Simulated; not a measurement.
# BeBH (triplet): one geometry, many settings at scale of all distances = 2.397

Aim: run BeBH (triplet) at one geometry under a spread of methods and options, and see what each costs and gives.

The runs use an electronic-structure code, Gaussian basis; the settings change from run to run.

27 further runs of the same task are left out: 9 for a known fault of the program, 10 that didn't finish, 8 set aside as unsound or not needed. Runs told in other sessions of the task aren't counted.

## Step 1: The geometry

The geometry derives from a PBE0/def2-TZVP stationary point (not a proven minimum). All distances are scaled together.

3 atoms, charge 0, spin multiplicity 3.

Atoms are counted from 1 here; the program's logs count them from 0.

No contacts short enough for the rule that draws bonds.

## Step 2: BCCD(T)/def2-mTZVP

Contents of in.yaml:

```yaml
crystal:
  periodic: [false, false, false]
  atoms:
    - {symbol: B, position_ang: [0.000000, 0.000000, 0.498111]}
    - {symbol: Be, position_ang: [0.000000, 0.000000, -3.847202]}
    - {symbol: H, position_ang: [0.000000, 0.000000, 3.349091]}
basis:
  gaussian: {orbitals: def2-mTZVP}
magnetization: {spin_polarized: true, initial_magnetization: 2}
hamiltonian: {xc: {name: PBE}}
correlation: {method: bccd_t, electrons: outside_noble_gas}
scf: {omitted_lower_state_checks: [cluster_reference]}
output: {forces: true}
```

On the command line:

```console
dft run in.yaml --threads 1 --pin off --events-out ev --progress --plain --max-ram 2393MiB
```

The program printed, shortened:

```text
Functional definition: PBE
  name "PBE"
  cite "Perdew, Burke & Ernzerhof, Phys. Rev. Lett. 77, 3865 (1996) doi:10.1103/PhysRevLett.77.3865"
  parent pbe
[...]
356 factors; integrals over basis functions are off by at most 2.7e-4 eV
[...]
mean field -1081.39144783 eV, -39.7404027143 hartree, gradient 5.0e-6 eV, S^2 2.003073; 11 other end points of the search recorded, 0 dependent functions left out
2 core orbitals not correlated: weight in the atoms' cores, before any rotation towards them, 1.000 or more for the frozen orbitals, at most 0.000 for the correlated occupied ones
reference -1077.41393045 eV, -39.5942316465 hartree; 4, 2 occupied and 27, 29 virtual orbitals, 356 factors
second order -1.67257917 eV of doubles, -0.12560251 eV of singles
cycle   1  -2.39978739 eV  change   -6.0e-1 eV  update   1.0e-1
[...]
cycle  23  -2.91006756 eV  change   -4.7e-8 eV  update   7.3e-8
perturbative correction -0.02469028 eV, -0.0009073511 hartree
[...]
Total energy: -1080.34868829 eV, -39.7020820080 hartree
Atom 0 at     0.000000     0.000000     0.498111 Å, force     0.000000    -0.000000    -0.014853 eV/Å
Atom 1 at     0.000000     0.000000    -3.847202 Å, force    -0.000000     0.000000     0.003885 eV/Å
Atom 2 at     0.000000     0.000000     3.349091 Å, force     0.000000    -0.000000     0.010968 eV/Å
Dipole moment:     0.000000    -0.000000    -0.004570 e Å
Checks for a lower state left out: cluster_reference
```

Run time: 4.8 s. Hardware: 1 thread of Arm Neoverse V1, shared host.

From the report: ⟨S²⟩ of the determinant 2.003 (pure triplet: 2.00); correlation -2.9348 eV; largest double amplitude 0.14.

## Step 3: BCCD(T) on ROHF/cc-pVDZ

Contents of in.yaml:

```yaml
crystal:
  periodic: [false, false, false]
  atoms:
    - {symbol: B, position_ang: [0.000000, 0.000000, 0.498111]}
    - {symbol: Be, position_ang: [0.000000, 0.000000, -3.847202]}
    - {symbol: H, position_ang: [0.000000, 0.000000, 3.349091]}
basis:
  gaussian: {orbitals: cc-pVDZ}
magnetization: {spin_polarized: false, initial_magnetization: 2}
correlation: {method: bccd_t, electrons: outside_noble_gas}
scf: {lower_state_search: off}
```

Launched as before.

The program printed, shortened:

```text
Functional definition: HF
  name "HF"
  cite "Fock, Z. Phys. 61, 126 (1930) doi:10.1007/BF01340294"
  parent pbe
[...]
305 factors; integrals over basis functions are off by at most 5.4e-4 eV
[...]
mean field -1077.50822654 eV, -39.5976969641 hartree, gradient 4.4e-6 eV, S^2 2.000000; 0 other end points of the search recorded, 0 dependent functions left out
2 core orbitals not correlated: weight in the atoms' cores, before any rotation towards them, 1.000 or more for the frozen orbitals, at most 0.000 for the correlated occupied ones
reference -1077.50822654 eV, -39.5976969641 hartree; 4, 2 occupied and 27, 29 virtual orbitals, 305 factors
second order -1.74401185 eV of doubles, -0.06198372 eV of singles
cycle   1  -2.43170253 eV  change   -6.2e-1 eV  update   9.7e-2
[...]
cycle  14  -2.92212506 eV  change    3.5e-6 eV  update   4.3e-6
perturbative correction -0.02621114 eV, -0.0009632418 hartree
Total energy: -1080.45656275 eV, -39.7060463212 hartree
Checks for a lower state left out: stability, starts, cluster_reference, orbital_swaps, neighbouring_geometries, increment
```

It took 0.57 s on 1 thread of Arm Neoverse V1, shared host.

From the report: correlation -2.9483 eV; largest double amplitude 0.15.

## Step 4: BCCD(T) on UHF/def2-SVP

Contents of in.yaml:

```yaml
crystal:
  periodic: [false, false, false]
  atoms:
    - {symbol: B, position_ang: [0.000000, 0.000000, 0.498111]}
    - {symbol: Be, position_ang: [0.000000, 0.000000, -3.847202]}
    - {symbol: H, position_ang: [0.000000, 0.000000, 3.349091]}
basis:
  gaussian: {orbitals: def2-SVP}
magnetization: {spin_polarized: true, initial_magnetization: 2}
correlation: {method: bccd_t, electrons: all, diis_vectors: 1}
accuracy: high
```

Launched as before.

The program printed, shortened:

```text
Functional definition: HF
  name "HF"
  cite "Fock, Z. Phys. 61, 126 (1930) doi:10.1007/BF01340294"
  parent pbe
[...]
563 factors; integrals over basis functions are off by at most 3.1e-9 eV
[...]
mean field -1076.31648856 eV, -39.5539014010 hartree, gradient 2.1e-8 eV, S^2 2.190356; 38 other end points of the search recorded, 0 dependent functions left out
determinant -1076.31648856 eV, -39.5539014010 hartree, with singles and doubles -1079.10922250 eV, -39.6565324803 hartree
determinant -1076.31533771 eV, -39.5538591079 hartree, with singles and doubles -1079.10877551 eV, -39.6565160539 hartree
determinant -1076.14166464 eV, -39.5474767404 hartree, with singles and doubles -1078.93117952 eV, -39.6499895215 hartree
determinant -1076.11714202 eV, -39.5465755508 hartree, with singles and doubles -1078.93287938 eV, -39.6500519902 hartree
[...]
determinant -1076.31648856 eV, -39.5539014010 hartree, with singles and doubles -1079.10639189 eV, -39.6564284573 hartree
determinant -1076.31533771 eV, -39.5538591079 hartree, with singles and doubles -1079.10602633 eV, -39.6564150232 hartree
determinant -1076.14166464 eV, -39.5474767404 hartree, with singles and doubles -1078.93584886 eV, -39.6501611166 hartree
determinant -1076.11714202 eV, -39.5465755508 hartree, with singles and doubles -1078.93552968 eV, -39.6501493871 hartree
determinant -1076.11552965 eV, -39.5465162974 hartree, with singles and doubles -1078.93571956 eV, -39.6501563648 hartree
reference -1076.31648856 eV, -39.5539014010 hartree; 6, 4 occupied and 22, 24 virtual orbitals, 563 factors
second order -1.52392370 eV of doubles, -0.00000000 eV of singles
cycle   1  -2.84456378 eV  change   -5.5e-2 eV  update   2.2e-2
[...]
cycle  57  -2.78929864 eV  change   7.3e-11 eV  update   1.1e-9
perturbative correction -0.02790256 eV, -0.0010254003 hartree
Total energy: -1079.13368976 eV, -39.6574316357 hartree
```

It took 7.5 s on 1 thread of Arm Neoverse V1, shared host.

From the report: ⟨S²⟩ of the determinant 2.190 (pure triplet: 2.00); correlation -2.8172 eV; largest double amplitude 0.16.

## Step 5: CCSD(T) on ROHF/def2-SVP

Contents of in.yaml:

```yaml
crystal:
  periodic: [false, false, false]
  atoms:
    - {symbol: B, position_ang: [0.000000, 0.000000, 0.498111]}
    - {symbol: Be, position_ang: [0.000000, 0.000000, -3.847202]}
    - {symbol: H, position_ang: [0.000000, 0.000000, 3.349091]}
basis:
  gaussian: {orbitals: def2-SVP, fitting: {mean_field: def2-universal-jkfit}}
magnetization: {spin_polarized: false, initial_magnetization: 2}
correlation: {method: ccsd_t, electrons: outside_noble_gas, diis_vectors: 12}
scf: {lower_state_search: off}
```

Same command.

The program printed, shortened:

```text
Functional definition: HF
  name "HF"
  cite "Fock, Z. Phys. 61, 126 (1930) doi:10.1007/BF01340294"
  parent pbe
[...]
144 factors; integrals over basis functions are off by at most 6.3e-1 eV
[...]
mean field -1076.20912685 eV, -39.5499559308 hartree, gradient 1.7e-6 eV, S^2 2.000000; 0 other end points of the search recorded, 0 dependent functions left out
2 core orbitals not correlated: weight in the atoms' cores, before any rotation towards them, 1.000 or more for the frozen orbitals, at most 0.000 for the correlated occupied ones
reference -1076.20912685 eV, -39.5499559308 hartree; 4, 2 occupied and 22, 24 virtual orbitals, 144 factors
second order -1.62289820 eV of doubles, -0.05729516 eV of singles
cycle   1  -2.31419366 eV  change   -6.3e-1 eV  update   1.0e-1
[...]
cycle  15  -2.85443756 eV  change    5.6e-6 eV  update   2.5e-6
perturbative correction -0.02723390 eV, -0.0010008275 hartree
Total energy: -1079.09079831 eV, -39.6558554039 hartree
Checks for a lower state left out: stability, starts, cluster_reference, orbital_swaps, neighbouring_geometries, increment
```

Run time: 0.3 s. Hardware: 1 thread of Arm Neoverse V1, shared host.

From the report: correlation -2.8817 eV; T1 0.019; largest double amplitude 0.16.

## Step 6: FCI/6-31G

Contents of in.yaml:

```yaml
crystal:
  periodic: [false, false, false]
  atoms:
    - {symbol: B, position_ang: [0.000000, 0.000000, 0.498111]}
    - {symbol: Be, position_ang: [0.000000, 0.000000, -3.847202]}
    - {symbol: H, position_ang: [0.000000, 0.000000, 3.349091]}
basis:
  gaussian: {orbitals: 6-31G}
magnetization: {spin_polarized: false, initial_magnetization: 2}
hamiltonian: {pseudopotentials: {relativity: none}}
correlation: {method: fci, electrons: outside_noble_gas}
output: {forces: true}
```

Launched as before.

The program printed, shortened:

```text
Functional definition: HF
  name "HF"
  cite "Fock, Z. Phys. 61, 126 (1930) doi:10.1007/BF01340294"
  parent pbe
[...]
437 factors; integrals over basis functions are off by at most 1.2e-7 eV
[...]
mean field -1077.14555962 eV, -39.5843692006 hartree, gradient 2.2e-6 eV, S^2 2.000000; 10 other end points of the search recorded, 0 dependent functions left out
[...]
determinant -1077.14555962 eV, -39.5843692006 hartree, with singles and doubles -1079.58027196 eV, -39.6738432288 hartree
determinant -1076.99060687 eV, -39.5786747918 hartree, with singles and doubles -1079.42516865 eV, -39.6681432872 hartree
determinant -1077.14555962 eV, -39.5843692006 hartree, with singles and doubles -1079.55026313 eV, -39.6727404245 hartree
determinant -1076.99060687 eV, -39.5786747918 hartree, with singles and doubles -1079.39800200 eV, -39.6671449314 hartree
2 core orbitals not correlated: weight in the atoms' cores, before any rotation towards them, 1.000 or more for the frozen orbitals, at most 0.000 for the correlated occupied ones
reference -1077.14555962 eV, -39.5843692006 hartree; 4, 2 occupied and 14, 16 virtual orbitals, 437 factors
state -1079.56581987 eV, -39.6733121242 hartree
[...]
Total energy: -1079.56581987 eV, -39.6733121242 hartree
Atom 0 at     0.000000     0.000000     0.498111 Å, force    -0.000000    -0.000000    -0.018475 eV/Å
Atom 1 at     0.000000     0.000000    -3.847202 Å, force    -0.000000    -0.000000     0.014523 eV/Å
Atom 2 at     0.000000     0.000000     3.349091 Å, force     0.000000     0.000000     0.003952 eV/Å
Dipole moment:    -0.000000    -0.000000    -0.000983 e Å
```

Wall time 6.5 s (1 thread of Arm Neoverse V1, shared host).

From the report: 166,400 determinants, symmetry B1.

## Step 7: NEVPT4(SD)(4,5)/cc-pVDZ

Contents of in.yaml:

```yaml
crystal:
  periodic: [false, false, false]
  atoms:
    - {symbol: B, position_ang: [0.000000, 0.000000, 0.498111]}
    - {symbol: Be, position_ang: [0.000000, 0.000000, -3.847202]}
    - {symbol: H, position_ang: [0.000000, 0.000000, 3.349091]}
basis:
  gaussian: {orbitals: cc-pVDZ}
magnetization: {spin_polarized: false, initial_magnetization: 2}
correlation: {method: fic_nevpt4_sd, electrons: valence, active_space: {window: {electrons: 4, orbitals: 5}}}
```

Launched as before.

The program printed, shortened:

```text
Functional definition: HF
  name "HF"
  cite "Fock, Z. Phys. 61, 126 (1930) doi:10.1007/BF01340294"
  parent pbe
[...]
305 factors; integrals over basis functions are off by at most 5.4e-4 eV
[...]
mean field -1077.50822654 eV, -39.5976969641 hartree, gradient 4.4e-6 eV, S^2 2.000000; 9 other end points of the search recorded, 0 dependent functions left out
reference -1077.50822654 eV, -39.5976969641 hartree; 6, 4 occupied and 27, 29 virtual orbitals, 305 factors
state -1078.42424668 eV, -39.6313600834 hartree
state -1078.42424668 eV, -39.6313600834 hartree; corrected -1080.36993786 eV, -39.7028629154 hartree
state -1078.36776799 eV, -39.6292845299 hartree
state -1078.36776799 eV, -39.6292845299 hartree; corrected -1080.28645953 eV, -39.6997951434 hartree
state -1078.42424668 eV, -39.6313600834 hartree; corrected -1080.36993786 eV, -39.7028629154 hartree
Total energy: -1080.36993786 eV, -39.7028629154 hartree
```

Wall time 1.3 s (1 thread of Arm Neoverse V1, shared host).

From the report: 24 determinants; active occupations 1.89, 1.00, 1.00, 0.05, 0.05.

## Step 8: CASCI(2,3)/6-31G*

Contents of in.yaml:

```yaml
crystal:
  periodic: [false, false, false]
  atoms:
    - {symbol: B, position_ang: [0.000000, 0.000000, 0.498111]}
    - {symbol: Be, position_ang: [0.000000, 0.000000, -3.847202]}
    - {symbol: H, position_ang: [0.000000, 0.000000, 3.349091]}
basis:
  gaussian: {orbitals: "6-31G*"}
magnetization: {spin_polarized: false, initial_magnetization: 2}
correlation: {active_space: {window: {electrons: 2, orbitals: 3}, fixed_orbitals: true}}
scf: {lower_state_search: off}
```

The command is unchanged.

The program printed:

```text
Functional definition: HF
  name "HF"
  cite "Fock, Z. Phys. 61, 126 (1930) doi:10.1007/BF01340294"
  parent pbe
  exchange = exact_x
  correlation = 0
these checks for a lower state are left out or cut short: stability, starts, cluster_reference, orbital_swaps, neighbouring_geometries, increment
313 factors; integrals over basis functions are off by at most 4.3e-4 eV
mean field evaluation 1: about -1076.5534 eV, gradient 6.0e0 eV
mean field evaluation 2: about -1076.5540 eV, gradient 6.0e0 eV
mean field evaluation 4: about -1077.0037 eV, gradient 2.9e0 eV
mean field evaluation 8: about -1077.1534 eV, gradient 1.4e-3 eV
mean field -1077.15335594 eV, -39.5846557099 hartree, gradient 7.2e-6 eV, S^2 2.000000; 0 other end points of the search recorded, 0 dependent functions left out
reference -1077.15335594 eV, -39.5846557099 hartree; 6, 4 occupied and 26, 28 virtual orbitals, 313 factors
state -1077.15335594 eV, -39.5846557099 hartree
Total energy: -1077.15335594 eV, -39.5846557099 hartree
Checks for a lower state left out: stability, starts, cluster_reference, orbital_swaps, neighbouring_geometries, increment
```

Run time: 0.12 s. Hardware: 1 thread of Arm Neoverse V1, shared host.

From the report: 4 determinants; active occupations 1.00, 1.00, 0.00. With so small a space the active step adds no correlation: the energy is the mean field's.

## Step 9: CCSD on ROHF/def2-SVP

Contents of in.yaml:

```yaml
crystal:
  periodic: [false, false, false]
  atoms:
    - {symbol: B, position_ang: [0.000000, 0.000000, 0.498111]}
    - {symbol: Be, position_ang: [0.000000, 0.000000, -3.847202]}
    - {symbol: H, position_ang: [0.000000, 0.000000, 3.349091]}
basis:
  gaussian: {orbitals: def2-SVP}
magnetization: {spin_polarized: false, initial_magnetization: 2}
hamiltonian: {pseudopotentials: {relativity: none}}
correlation: {method: ccsd, electrons: all}
```

Same command.

The program printed, shortened:

```text
Functional definition: HF
  name "HF"
  cite "Fock, Z. Phys. 61, 126 (1930) doi:10.1007/BF01340294"
  parent pbe
[...]
325 factors; integrals over basis functions are off by at most 3.5e-4 eV
[...]
mean field -1076.20999739 eV, -39.5499879227 hartree, gradient 2.2e-6 eV, S^2 2.000000; 10 other end points of the search recorded, 0 dependent functions left out
[...]
determinant -1076.20999739 eV, -39.5499879227 hartree, with singles and doubles -1079.15203596 eV, -39.6581058461 hartree
determinant -1076.03080971 eV, -39.5434028971 hartree, with singles and doubles -1078.93457304 eV, -39.6501142311 hartree
determinant -1072.79473369 eV, -39.4244792968 hartree, with singles and doubles -1076.52039584 eV, -39.5613948553 hartree
determinant -1072.79195782 eV, -39.4243772853 hartree, with singles and doubles -1076.58599471 eV, -39.5638055693 hartree
determinant -1076.20999739 eV, -39.5499879227 hartree, with singles and doubles -1079.10511337 eV, -39.6563814727 hartree
determinant -1076.03080971 eV, -39.5434028971 hartree, with singles and doubles -1078.93409211 eV, -39.6500965573 hartree
reference -1076.20999739 eV, -39.5499879227 hartree; 6, 4 occupied and 22, 24 virtual orbitals, 325 factors
second order -1.67597989 eV of doubles, -0.05777627 eV of singles
cycle   1  -2.89511465 eV  change    1.3e-6 eV  update   2.8e-6
Total energy: -1079.10511204 eV, -39.6563814237 hartree
```

It took 1.9 s on 1 thread of Arm Neoverse V1, shared host.

From the report: correlation -2.8951 eV; T1 0.014; largest double amplitude 0.16.

## Step 10: MRCISD+Q(relaxed)(4,7)/cc-pVDZ

Contents of in.yaml:

```yaml
crystal:
  periodic: [false, false, false]
  atoms:
    - {symbol: B, position_ang: [0.000000, 0.000000, 0.498111]}
    - {symbol: Be, position_ang: [0.000000, 0.000000, -3.847202]}
    - {symbol: H, position_ang: [0.000000, 0.000000, 3.349091]}
basis:
  gaussian: {orbitals: cc-pVDZ}
magnetization: {spin_polarized: false, initial_magnetization: 2}
correlation: {method: fic_mrcisd_q_relaxed, electrons: outside_noble_gas, active_space: {window: {electrons: 4, orbitals: 7}, states: [{multiplicity: 3, weights: [0.5, 0.5, 1, 1]}, {multiplicity: 5, weights: [1]}]}}
scf: {lower_state_search: off}
```

Same command.

The program printed, shortened:

```text
Functional definition: HF
  name "HF"
  cite "Fock, Z. Phys. 61, 126 (1930) doi:10.1007/BF01340294"
  parent pbe
[...]
555 factors; integrals over basis functions are off by at most 2.0e-7 eV
[...]
mean field -1077.50829270 eV, -39.5976993952 hartree, gradient 4.3e-6 eV, S^2 2.000000; 0 other end points of the search recorded, 0 dependent functions left out
reference -1077.50829270 eV, -39.5976993952 hartree; 6, 4 occupied and 27, 29 virtual orbitals, 555 factors
state -1078.61398003 eV, -39.6383326552 hartree
state -1078.61330923 eV, -39.6383080037 hartree
state -1075.87348305 eV, -39.5376212489 hartree
state -1075.87282471 eV, -39.5375970554 hartree
contracted CI cycle   1: correlation 0.00000000 eV, 0.0000000000 hartree, residual 7.26e0 eV
contracted CI cycle   2: correlation -1.64034259 eV, -0.0602814784 hartree, residual 1.80e0 eV
[...]
contracted CI cycle   7: correlation -1.80874931 eV, -0.0664703111 hartree, residual 2.35e-2 eV
contracted CI cycle   8: correlation -1.80878398 eV, -0.0664715851 hartree, residual 1.88e-2 eV
contracted CI cycle   9: correlation -1.80880628 eV, -0.0664724047 hartree, residual 1.35e-2 eV
contracted CI cycle  10: correlation -1.80881231 eV, -0.0664726263 hartree, residual 5.66e-3 eV
contracted CI cycle  11: correlation -1.80881332 eV, -0.0664726634 hartree, residual 2.44e-3 eV
contracted CI cycle  12: correlation -1.80881363 eV, -0.0664726747 hartree, residual 1.47e-3 eV
contracted CI cycle  13: correlation -1.80881374 eV, -0.0664726788 hartree, residual 1.07e-3 eV
contracted CI cycle  14: correlation -1.80881378 eV, -0.0664726804 hartree, residual 5.08e-4 eV
state -1075.88195413 eV, -39.5379325553 hartree; corrected -1077.83293057 eV, -39.6096296172 hartree
Total energy: -1078.51021448 eV, -39.6345193415 hartree
Checks for a lower state left out: stability, starts, cluster_reference, orbital_swaps, neighbouring_geometries, increment
```

It took 6 s on 1 thread of Arm Neoverse V1, shared host.

From the report: 108 determinants; active occupations (of the averaged states) 1.20, 1.00, 0.77, 0.63, 0.38, 0.02, 0.02.

## Step 11: The runs in one table

Where basis and cores are those of an earlier FCI/cc-pVDZ run (-1080.4682 eV), and the records show the same count of frozen orbitals and kind of state, the miss against it is given; a blank cell means that this couldn't be shown.

```
                                                  level         correlated  functions  energy (eV)  from FCI (meV)    time
                   BCCD(T)/def2-mTZVP (on PBE orbitals)  outside noble gas         33   -1080.3487                   4.8 s
                                BCCD(T) on ROHF/cc-pVDZ  outside noble gas         33   -1080.4566            11.6  0.57 s
                                BCCD(T) on UHF/def2-SVP                all         28   -1079.1337                   7.5 s
                               CCSD(T) on ROHF/def2-SVP  outside noble gas         28   -1079.0908                   0.3 s
                                              FCI/6-31G  outside noble gas         20   -1079.5658                   6.5 s
                                NEVPT4(SD)(4,5)/cc-pVDZ            valence         33   -1080.3699                   1.3 s
                                      CASCI(2,3)/6-31G*                            32   -1077.1534                  0.12 s
                                  CCSD on ROHF/def2-SVP                all         28   -1079.1051                   1.9 s
MRCISD+Q(relaxed)(4,7)/cc-pVDZ (mean of several states)  outside noble gas         33   -1078.5102                     6 s
```

## Step 12: Outcome

| quantity | value |
| --- | --- |
| runs | 9 |
| quickest | CASCI(2,3)/6-31G*, 0.12 s |
| slowest | BCCD(T) on UHF/def2-SVP, 7.5 s |

In words: Total energies in different bases, with other cores or another treatment of relativity can't be set against each other. BCCD(T) on UHF/def2-SVP took 62 times as long as CASCI(2,3)/6-31G*; the jobs differ in more than the method.
